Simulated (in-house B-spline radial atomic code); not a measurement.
# Am⁵⁴⁺: excited configurations

How much energy does it take to promote electrons of Am⁵⁴⁺ to other shells? Each configuration is solved by itself and compared with the reference.

Method: Dirac-Hartree-Fock, average of configuration, Fermi nucleus, basis-set limit. Code: in-house B-spline radial atomic code version 1.

## Step 1: The atom as given

- element: americium (Z = 95)
- charge: +54
- electrons: 41
- configuration: [Kr] 4d5
- Hamiltonian: Dirac-Coulomb
- nucleus: Fermi, rms radius 5.905 fm

The outer shells:

[Kr] 4d5
```
[Kr] core
4d [↑ ][↑ ][↑ ][↑ ][↑ ]
```

The boxes draw the filling by Hund's rule, which heavy ions in jj coupling don't follow; these runs average over all states of the configuration.

Settings, as recorded:

```ini
Z = 95
electrons = 41.0
configuration = [Kr] 4d5
hamiltonian = dirac
method = hf
spin_polarised = False
nucleus = fermi
rms_radius = 5.9048
mass_number = 243
atomic_mass = 243.061379889
speed_of_light = 137.035999084
```

The reference is known from an earlier run: -28304.488042 hartree in all. Up to eight levels, counted from the top:

| orbital | occupation | energy (eV) | <r> (bohr) |
| --- | --- | --- | --- |
| 3p3/2 | 4 | -7528.37 | 0.1479 |
| 3d3/2 | 4 | -6943.57 | 0.1274 |
| 3d5/2 | 6 | -6728.20 | 0.1327 |
| 4s1/2 | 2 | -4115.61 | 0.2820 |
| 4p1/2 | 2 | -3936.45 | 0.2774 |
| 4p3/2 | 4 | -3584.94 | 0.3041 |
| 4d3/2 | 2 | -3327.24 | 0.2914 |
| 4d5/2 | 3 | -3257.64 | 0.2988 |

## Step 2: [Ar] 3d9 4s2 4p5 4d5 5d1 5g1

Settings: those of step 1 with these lines changed.

```diff
@@ -2,3 +2,3 @@
 electrons = 41.0
-configuration = [Kr] 4d5
+configuration = [Ar] 3d9 4s2 4p5 4d5 5d1 5g1
 hamiltonian = dirac
```

From the run's result record (rounded, not every field):

```text
{
  "status": "converged",
  "scf [iteration, energy, orbital gradient]": [
    [1, -27884.6437326, 14.6],
    [2, -28048.5186157, 1.63],
    [3, -28051.3798467, 0.697],
    [4, -28051.9065485, 0.299],
    [5, -28052.022392, 0.0424],
    [6, -28052.024868, 0.000403],
    [7, -28052.0248681, 5.26e-06],
    [8, -28052.0248681, 9.3e-08]
  ],
  "energy [hartree]": {"total": -28052.0248681, "kinetic": 35446.3428625, "nuclear": -68479.8164898, "coulomb": 5338.43320244, "exact_exchange": -356.984443217},
  "breit [hartree]": {"gaunt": 45.28732, "retardation": -4.658417, "frequency_dependence": -1.172606},
  "qed [hartree]": {"self_energy": 38.99905, "uehling": -10.21966, "wichmann_kroll": 0.5641476},
  "total_with_corrections [hartree]": -27983.1873743,
  "orbitals [hartree, bohr; first row names the columns]": [
    ["name", "occ", "eps", "<r>"],
    ["1s1/2", 2.0, -4740.2509, 0.013015],
    ["2s1/2", 2.0, -994.34326, 0.053712],
    ["2p1/2", 2.0, -963.10504, 0.043344],
    ["2p3/2", 4.0, -797.4523, 0.053907],
    ["3s1/2", 2.0, -335.19895, 0.13811],
    ["3p1/2", 2.0, -321.30997, 0.12952],
    ["3p3/2", 4.0, -281.09204, 0.14733],
    ["3d3/2", 3.6, -260.33753, 0.12654],
    ["3d5/2", 5.4, -252.31477, 0.13174],
    ["4s1/2", 2.0, -153.38418, 0.27965],
    ["4p1/2", 1.6667, -147.07317, 0.27463],
    ["4p3/2", 3.3333, -133.87637, 0.30099],
    ["4d3/2", 2.0, -124.50745, 0.28783],
    ["4d5/2", 3.0, -121.87824, 0.29507],
    ["5d3/2", 0.4, -73.233102, 0.51492],
    ["5d5/2", 0.6, -72.099098, 0.52386],
    ["5g7/2", 0.44444, -62.992161, 0.46461],
    ["5g9/2", 0.55556, -62.863058, 0.46644]
  ],
  "sum_r [bohr^k]": {"-1": 721.0341, "1": 7.194404, "2": 2.081319},
  "energy_minus_base [hartree]": 252.463174,
  "energy_minus_base_with_corrections [hartree]": 251.975468
}
```

Wall time 1.5 s (1 thread, shared host).

energy_minus_base is the energy less that of the reference run.

## Step 3: Energies above the reference

| net move | configuration | energy above the reference (eV) | with Breit, QED, recoil (eV) | largest <r> (bohr) |
| --- | --- | --- | --- | --- |
| 3d, 4p → 5d, 5g | [Ar] 3d9 4s2 4p5 4d5 5d1 5g1 | 6869.87 | 6856.60 | 0.524 |

What this shows: The promotion costs 6869.87 eV. Koopmans' estimate of the ionisation threshold is 3257.64 eV; 1 configuration exceeds it by over 2 % and could autoionise. Two partly filled shells share a symmetry and can mix in the average, which may lower the energy, for: 3d, 4p → 5d, 5g. These are averages over configurations, without correlation, not spectroscopic levels.
